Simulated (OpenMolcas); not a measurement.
**Pt⁵⁺ among point charges: CASSCF and CASPT2 levels and susceptibility**

How does a field of 6 point charges split the states of Pt⁵⁺, and what χT follows?

Method: state-averaged CASSCF and CASPT2, spin-orbit coupling by RASSI with atomic mean-field integrals. Code: OpenMolcas 26.06.

**1. Starting point**

```
Species                           : Pt⁵⁺ (platinum, Z = 78, 73 electrons)
Basis                             : ANO-RCC-VDZP [7s6p4d2f], 59 functions
Scalar Hamiltonian                : DKH2, point nucleus
Inactive shells                   : 1s 2s 2p 3s 3p 3d 4s 4p 4d 4f 5s 5p
Active space                      : 5 electrons in 5 orbitals (5d)
Some configurations of this space : 5d⁵
Orbitals                          : optimised for each spin and parity, averaged over all roots
```

The outer shells:

5d5
```
5d [↑ ][↑ ][↑ ][↑ ][↑ ]
```

The ion sits among 6 point charges of -1.5 e arranged as a trigonal prism (D3h), 1.79 Å from the ion, with a polar angle of 60.9° against the regular 49.1°.

Each step is its own input file, run in one work folder so that later steps find the files of earlier ones. Labels, J, g values, rates, χT and fits are worked out afterwards by a script from the matrices that RASSI stores.

**2. GATEWAY and SEWARD: basis and integrals**

a.inp reads:

```
&GATEWAY
Coord
1

Pt 0.0 0.0 0.0
Basis=ANO-RCC-VDZP
Group=NoSym
NoMove
AngMom=0.0 0.0 0.0
AMFI
XField
6 Angstrom 0
1.563809 0.000000 0.870977 -1.500000
-0.781905 1.354298 0.870977 -1.500000
-0.781905 -1.354298 0.870977 -1.500000
1.563809 0.000000 -0.870977 -1.500000
-0.781905 1.354298 -0.870977 -1.500000
-0.781905 -1.354298 -0.870977 -1.500000
&SEWARD
```

Command:

```sh
OMP_NUM_THREADS=1 MOLCAS_MEM=1689 MOLCAS_PROJECT=a pymolcas a.inp > a.log
```

What it wrote:

```text
Basis set label: PT.ANO-RCC...7S6P4D2F.

      Electronic valence basis set:
      ------------------
      Associated Effective Charge  78.000000 au
      Associated Actual Charge     78.000000 au
      Nuclear Model: Point charge

      Shell  nPrim  nBasis  Cartesian Spherical Contaminant
         s      24       7        X
         p      21       6        X
         d      15       4                 X
         f      11       2                 X
                  Relativistic Douglas-Kroll-Hess integrals:
                    - DKH order of Hamiltonian: 2
                    - DKH order of Properties : 0
                  Atomic mean-field integrals
```

**3. CASSCF: sextets, 1 root**

a.inp reads:

```
&RASSCF
FileOrb=start.orb
Symmetry=1
Spin=6
nActEl=5 0 0
Inactive=34
Ras2=5
CIRoot=1 1 1
SDav=1
CIMx=300
Iter=120 100
PrWF=0.3
OrbListing=Nothing
MaxOrb=0
>>> COPY $Project.JobIph JOB001
```

start.orb holds the contracted functions of the basis, ordered by shell, or the orbitals of the step before.

What it wrote:

```text
Wave function specifications:
      -----------------------------

      Number of closed shell electrons          68
      Number of electrons in active shells       5
      Max number of holes in RAS1 space          0
      Max nr of electrons in RAS3 space          0
      Number of inactive orbitals               34
      Number of active orbitals                  5
      Number of secondary orbitals              20
      Spin quantum number                      2.5
      State symmetry                             1
Orbital specifications:
      -----------------------

      Symmetry species                           1
                                                 a
      Frozen orbitals                            0
      Inactive orbitals                         34
      Active orbitals                            5
      RAS1 orbitals                              0
      RAS2 orbitals                              5
      RAS3 orbitals                              0
      Secondary orbitals                        20
      Deleted orbitals                           0
      Number of basis functions                 59
      Number of CSFs                             1
      Number of root(s) required                 1
      Iter CI   SX   CI       RASSCF       Energy    max ROT     max BLB   max BLB  Level Ln srch  Step   QN
          iter iter root      energy       change     param      element    value   shift minimum  type update
 Nr of preliminary CI iterations:   1
      Total energies have been shifted. Add               -18000.00 au
        1   1    7    1  -402.98124828    0.00E+00   2.16E-01*  35  48 1  4.83E-01*  0.00   0.00    SX    NO
        2   1    8    1  -403.60171003   -6.20E-01* -2.61E-02   34  47 1  1.59E-01*  0.00   0.00    SX    NO
        3   1    7    1  -403.62653650   -2.48E-02*  1.12E-02   27  56 1  3.77E-02*  0.00   0.00    SX    NO
        4   1    7    1  -403.62802789   -1.49E-03*  5.16E-03   34  47 1  1.62E-02*  0.00   0.00    SX    NO
        5   1    6    1  -403.62829623   -2.68E-04*  1.62E-03   27  56 1  6.76E-03*  0.00   0.69    QN   YES
        6   1    5    1  -403.62836249   -6.63E-05*  2.04E-05   27  56 1  8.97E-05   0.00   1.01    QN   YES
        7   1    4    1  -403.62836251   -1.24E-08* -5.21E-06   34  47 1  1.12E-05   0.00   1.07    QN   YES
        8   1    3    1  -403.62836251   -1.71E-10   9.82E-07   34  47 1  8.75E-07   0.00   1.05    QN   YES
      Convergence after  8 iterations
        9   1    3    1  -403.62836251   -1.82E-11   9.82E-07   37  41 1  1.73E-07   0.00   1.05    QN   YES
      Natural orbitals and occupation numbers for root  1
      sym 1:   1.000000   1.000000   1.000000   1.000000   1.000000
::    RASSCF root number  1 Total energy: -18403.62836251
```

**4. CASSCF: quartets, 24 roots**

a.inp reads:

```
&RASSCF
FileOrb=start.orb
Symmetry=1
Spin=4
nActEl=5 0 0
Inactive=34
Ras2=5
CIRoot=24 24 1
SDav=24
CIMx=300
Iter=120 100
PrWF=0.3
OrbListing=Nothing
MaxOrb=0
>>> COPY $Project.JobIph JOB002
```

What it wrote (excerpt; [...] marks lines left out):

```text
[...]
      Number of active orbitals                  5
[...]
      Spin quantum number                      1.5
[...]
      Active orbitals                            5
[...]
      Number of CSFs                            24
      Number of root(s) required                24
[...]
      Convergence after  7 iterations
[...]
      Natural orbitals and occupation numbers for root  1
      sym 1:   1.019614   0.980386   1.866640   0.138416   0.994943
      Natural orbitals and occupation numbers for root  2
      sym 1:   1.019614   0.138417   1.866640   0.980386   0.994943
      Natural orbitals and occupation numbers for root  3
      sym 1:   0.368598   1.000000   1.631452   1.000000   0.999950
::    RASSCF root number  1 Total energy: -18403.51003740
::    RASSCF root number  2 Total energy: -18403.51003735
::    RASSCF root number  3 Total energy: -18403.50700010
[...]
::    RASSCF root number 21 Total energy: -18403.39648207
::    RASSCF root number 22 Total energy: -18403.39648203
::    RASSCF root number 23 Total energy: -18403.37804534
::    RASSCF root number 24 Total energy: -18403.37804532
```

**5. CASSCF: doublets, 75 roots**

a.inp reads:

```
&RASSCF
FileOrb=start.orb
Symmetry=1
Spin=2
nActEl=5 0 0
Inactive=34
Ras2=5
CIRoot=75 75 1
SDav=75
CIMx=300
Iter=120 100
PrWF=0.3
OrbListing=Nothing
MaxOrb=0
>>> COPY $Project.JobIph JOB003
```

What it wrote (excerpt; [...] marks lines left out):

```text
[...]
      Number of active orbitals                  5
[...]
      Spin quantum number                      0.5
[...]
      Active orbitals                            5
[...]
      Number of CSFs                            75
      Number of root(s) required                75
[...]
      Convergence after  7 iterations
[...]
      Natural orbitals and occupation numbers for root  1
      sym 1:   0.588888   0.588794   1.822388   1.005331   0.994599
      Natural orbitals and occupation numbers for root  2
      sym 1:   0.588790   0.588891   1.822388   0.994601   1.005329
      Natural orbitals and occupation numbers for root  3
      sym 1:   0.641594   0.647497   1.649171   0.879158   1.182580
::    RASSCF root number  1 Total energy: -18403.45109343
::    RASSCF root number  2 Total energy: -18403.45109343
::    RASSCF root number  3 Total energy: -18403.44453943
[...]
::    RASSCF root number 27 Total energy: -18403.40602950
::    RASSCF root number 28 Total energy: -18403.40190435
::    RASSCF root number 29 Total energy: -18403.40167367
::    RASSCF root number 30 Total energy: -18403.39682704
```

**6. State interaction with spin-orbit coupling**

a.inp reads:

```
&RASSI
NrOfJobIphs=3 1 24 75
1
1 2 3 4 5 6 7 8 9 10 11 12 13 14 15 16 17 18 19 20 21 22 23 24
1 2 3 4 5 6 7 8 9 10 11 12 13 14 15 16 17 18 19 20 21 22 23 24 25 26 27
28 29 30 31 32 33 34 35 36 37 38 39 40 41 42 43 44 45 46 47 48 49 50 51
52 53 54 55 56 57 58 59 60 61 62 63 64 65 66 67 68 69 70 71 72 73 74 75
IphNames
JOB001
JOB002
JOB003
EJob
SpinOrbit
DIPRint=1.0
SOCoupling=1000.0
Subsets=2
Property=9
'ANGMOM' 1 'ANGMOM' 2 'ANGMOM' 3 'MLTPL  1' 1 'MLTPL  1' 2 'MLTPL  1' 3
'AMFI' 1 'AMFI' 2 'AMFI' 3
SOProperty=3
'ANGMOM' 1 'ANGMOM' 2 'ANGMOM' 3
```

What it wrote:

```text
SPIN-FREE ENERGIES:
  (Shifted by EMIN (a.u.) =     -18403.6283625066)

 SF State       Relative EMIN(au)   Rel lowest level(eV)    D:o, cm**(-1)      L_eff

     1             0.0000000000        0.0000000000              0.0000         0.0
     2             0.1183251112        3.2197903048          25969.3602         3.3
     3             0.1183251611        3.2197916602          25969.3711         3.3
     4             0.1213624087        3.3024393789          26635.9699         3.7
     5             0.1213624229        3.3024397649          26635.9730         3.7
     6             0.1326201306        3.6087775977          29106.7543         4.0
     7             0.1331077130        3.6220453914          29213.7662         4.0
     8             0.1346208018        3.6632186358          29545.8509         4.0
     9             0.1346208018        3.6632186358          29545.8509         4.0
    10             0.1357305808        3.6934172607          29789.4192         4.0
    11             0.1507274557        4.1015030153          33080.8528         2.4
    12             0.1507274707        4.1015034235          33080.8561         2.4
    13             0.1568905589        4.2692095969          34433.4976         2.5
    14             0.1568905630        4.2692097081          34433.4985         2.5
    15             0.1587545750        4.3199320592          34842.6018         1.0
    16             0.1631997336        4.4408909872          35818.2014         2.0
    26             0.1772690798        4.8237374008          38906.0659         5.8
    27             0.1772690798        4.8237374008          38906.0659         5.8
    28             0.1838230744        5.0020806779          40344.5015         5.6
    29             0.1838230814        5.0020808686          40344.5030         5.6
    17             0.1852394258        5.0406215630          40655.3547         1.8
    18             0.1852394709        5.0406227904          40655.3646         1.8
    30             0.1857100748        5.0534285742          40758.6502         5.5
    31             0.1859804447        5.0607857145          40817.9895         5.5
    32             0.1860944297        5.0638874035          40843.0063         5.6
    33             0.1860944489        5.0638879278          40843.0106         5.6
    34             0.1865219313        5.0755203165          40936.8321         5.7
    35             0.1865219319        5.0755203326          40936.8322         5.7
    36             0.1899841029        5.1697308054          41696.6910         5.8
    37             0.1948891185        5.3032030781          42773.2174         6.0
    38             0.1948896491        5.3032175170          42773.3339         6.0
    39             0.1980282082        5.3886220612          43462.1680         2.9
    40             0.1980282344        5.3886227728          43462.1737         2.9
    41             0.2060366810        5.6065437063          45219.8246         3.4
    42             0.2060366810        5.6065437063          45219.8246         3.4
    43             0.2080479646        5.6612735234          45661.2503         3.6
    44             0.2150609567        5.8521067583          47200.4242         4.1
    45             0.2151515097        5.8545708306          47220.2983         4.1
    46             0.2162612620        5.8847687302          47463.8608         4.7
    47             0.2162612620        5.8847687302          47463.8608         4.7
Eigenvalues of complex Hamiltonian:
   -----------------------------------
  (Shifted by EMIN (a.u.) =     -18403.6283625066)

 SO State       Relative EMIN(au)   Rel lowest level(eV)    D:o, cm**(-1)     J-value

     1            -0.0274058910        0.0000000000              0.0000         2.5
     2            -0.0274058910        0.0000000000              0.0000         2.5
     3            -0.0262731767        0.0308227271            248.6021         2.1
     4            -0.0262731767        0.0308227271            248.6021         2.1
     5            -0.0253030246        0.0572219108            461.5258         1.2
     6            -0.0253030246        0.0572219108            461.5258         1.2
     7             0.0505061894        2.1200957127          17099.7251         2.5
     8             0.0505061894        2.1200957127          17099.7251         2.5
     9             0.0719313100        2.7031029464          21801.9956         2.5
    10             0.0719313100        2.7031029464          21801.9956         2.5
    11             0.0776441860        2.8585582218          23055.8269         1.6
    12             0.0776441860        2.8585582218          23055.8269         1.6
    13             0.0866056712        3.1024126567          25022.6456         3.4
    14             0.0866056712        3.1024126567          25022.6456         3.4
    15             0.0870230506        3.1137701280          25114.2498         3.1
    16             0.0870230506        3.1137701280          25114.2498         3.1
    17             0.0909991171        3.2219644089          25986.8955         2.1
    18             0.0909991171        3.2219644089          25986.8955         2.1
    19             0.0972304892        3.3915286836          27354.5236         4.2
    20             0.0972304892        3.3915286836          27354.5236         4.2
    21             0.1001494942        3.4709588538          27995.1711         4.4
    22             0.1001494942        3.4709588538          27995.1711         4.4
    23             0.1003807854        3.4772526097          28045.9337         3.9
    24             0.1003807854        3.4772526097          28045.9337         3.9
    25             0.1009325900        3.4922679784          28167.0408         4.4
    26             0.1009325900        3.4922679784          28167.0408         4.4
    27             0.1042464373        3.5824423555          28894.3462         3.3
    28             0.1042464373        3.5824423555          28894.3462         3.3
    29             0.1072111640        3.6631166787          29545.0285         3.2
    30             0.1072111640        3.6631166787          29545.0285         3.2
    31             0.1092544873        3.7187183390          29993.4862         2.6
    32             0.1092544873        3.7187183390          29993.4862         2.6
    33             0.1100016843        3.7390506065          30157.4770         2.1
    34             0.1100016843        3.7390506065          30157.4770         2.1
    35             0.1113204442        3.7749358899          30446.9113         2.9
    36             0.1113204442        3.7749358899          30446.9113         2.9
    37             0.1113324278        3.7752619808          30449.5414         2.0
    38             0.1113324278        3.7752619808          30449.5414         2.0
    39             0.1121810342        3.7983537370          30635.7890         4.6
    40             0.1121810342        3.7983537370          30635.7890         4.6
    41             0.1149968658        3.8749764186          31253.7926         3.7
Weights of the five most important spin-orbit-free states for each spin-orbit state.

 SO State  Total energy (au)           Spin-free states, spin, and weights
 -------------------------------------------------------------------------------------------------------
    1        -0.027406       1 2.5  0.8002   15 1.5  0.0866   11 1.5  0.0197   12 1.5  0.0197    2 1.5  0.0182
    2        -0.027406       1 2.5  0.8002   15 1.5  0.0866   11 1.5  0.0197   12 1.5  0.0197    2 1.5  0.0182
    3        -0.026273       1 2.5  0.8241   15 1.5  0.0577    3 1.5  0.0187    2 1.5  0.0187   12 1.5  0.0143
    4        -0.026273       1 2.5  0.8241   15 1.5  0.0577    3 1.5  0.0187    2 1.5  0.0187   12 1.5  0.0143
    5        -0.025303       1 2.5  0.8395   17 1.5  0.0335   18 1.5  0.0335    3 1.5  0.0244    2 1.5  0.0244
    6        -0.025303       1 2.5  0.8395   17 1.5  0.0335   18 1.5  0.0335    3 1.5  0.0244    2 1.5  0.0244
    7         0.050506       4 1.5  0.1177    5 1.5  0.1177    2 1.5  0.1069    3 1.5  0.1069    1 2.5  0.0842
    8         0.050506       4 1.5  0.1177    5 1.5  0.1177    2 1.5  0.1069    3 1.5  0.1069    1 2.5  0.0842
    9         0.071931       6 1.5  0.1099    7 1.5  0.1072   13 1.5  0.0882   14 1.5  0.0882    1 2.5  0.0765
   10         0.071931       6 1.5  0.1099    7 1.5  0.1072   13 1.5  0.0882   14 1.5  0.0882    1 2.5  0.0765
   11         0.077644       8 1.5  0.1295    9 1.5  0.1295    1 2.5  0.0577   50 0.5  0.0486   49 0.5  0.0486
   12         0.077644       8 1.5  0.1295    9 1.5  0.1295    1 2.5  0.0577   50 0.5  0.0486   49 0.5  0.0486
```

These steps took 28 s in all on 1 thread, shared host.

Spin-free states, with their symmetry labels:

```csv
state,degeneracy,E (cm-1),free-ion L (%)
6A1,1,0,S (100)
4E,2,25969,G (67)
4E,2,26636,G (75)
4A2,1,29107,G (97)
4A1,1,29214,G (97)
4E,2,29546,G (100)
4A1,1,29789,G (99)
4E,2,33081,D (48)
4E,2,34433,D (73)
4A2,1,34843,P (100)
4A1,1,35818,D (99)
2E,2,38906,I (78)
2E,2,40345,I (82)
4E,2,40655,P (48)
2A1,1,40759,I (80)
2A2,1,40818,I (81)
2E,2,40843,I (82)
2E,2,40937,I (79)
2A1,1,41697,I (94)
doublet,2,42773,I (100)
2E,2,43462,D (53)
2E,2,45220,D (49)
2A2,1,45661,F (75)
2A2,1,47200,F (42)
```

With spin-orbit coupling:

```
E (cm-1)  Degeneracy  Label  2S+1                g
     0.0           2   E1/2     6   1.89 5.70 5.70
   248.6           2   E3/2     6   0.00 0.00 5.76
   461.5           2   E1/2     6   0.00 0.00 9.64
   17100           2   E1/2     4   0.14 2.61 2.61
   21802           2   E3/2     4   0.00 0.00 2.65
   23056           2   E1/2     4   0.02 0.02 4.90
   25023           2   E1/2     4   1.49 4.15 4.15
   25114           2   E3/2     4   0.00 0.00 2.78
   25987           2   E1/2     4   0.90 0.90 3.16
   27355           2   E1/2     4   0.53 0.53 4.93
   27995           2   E1/2     4   0.51 3.00 3.00
   28046           2   E1/2     4   0.53 0.53 7.69
   28167           2   E3/2     4   0.00 0.00 3.23
   28894           2   E3/2     4  0.00 0.00 10.18
   29545           2   E1/2     4   0.11 0.11 5.70
   29993           2   E3/2     4   0.00 0.00 3.80
   30157           2   E1/2     4   0.18 0.18 7.31
   30447           2   E1/2     4   0.05 0.05 5.75
   30450           2   E1/2     4  0.00 0.00 13.34
   30636           2   E1/2     4   2.06 2.83 2.83
   31254           2   E3/2     4   0.00 0.00 5.19
   32399           2   E1/2     4   0.12 0.19 0.19
   32665           2   E1/2     4   0.07 0.07 8.98
   33567           2   E3/2     4  0.00 0.00 10.99
```

The table of states holds 24 of 66 computed; the rest, higher up, is left out. Labels of spin-orbit levels are those of the rotation subgroup (D3 for D3h). Principal g values are given for doublets only; a zero marks a field direction without first-order Zeeman splitting.

Powder χT (cm³ K/mol): 2.17 at 2 K, 2.20 at 5 K, 2.25 at 10 K, 2.35 at 20 K, 2.66 at 50 K, 3.10 at 100 K, 3.41 at 150 K, 3.60 at 200 K, 3.72 at 250 K, 3.79 at 300 K.

[end of part 1 of 2]
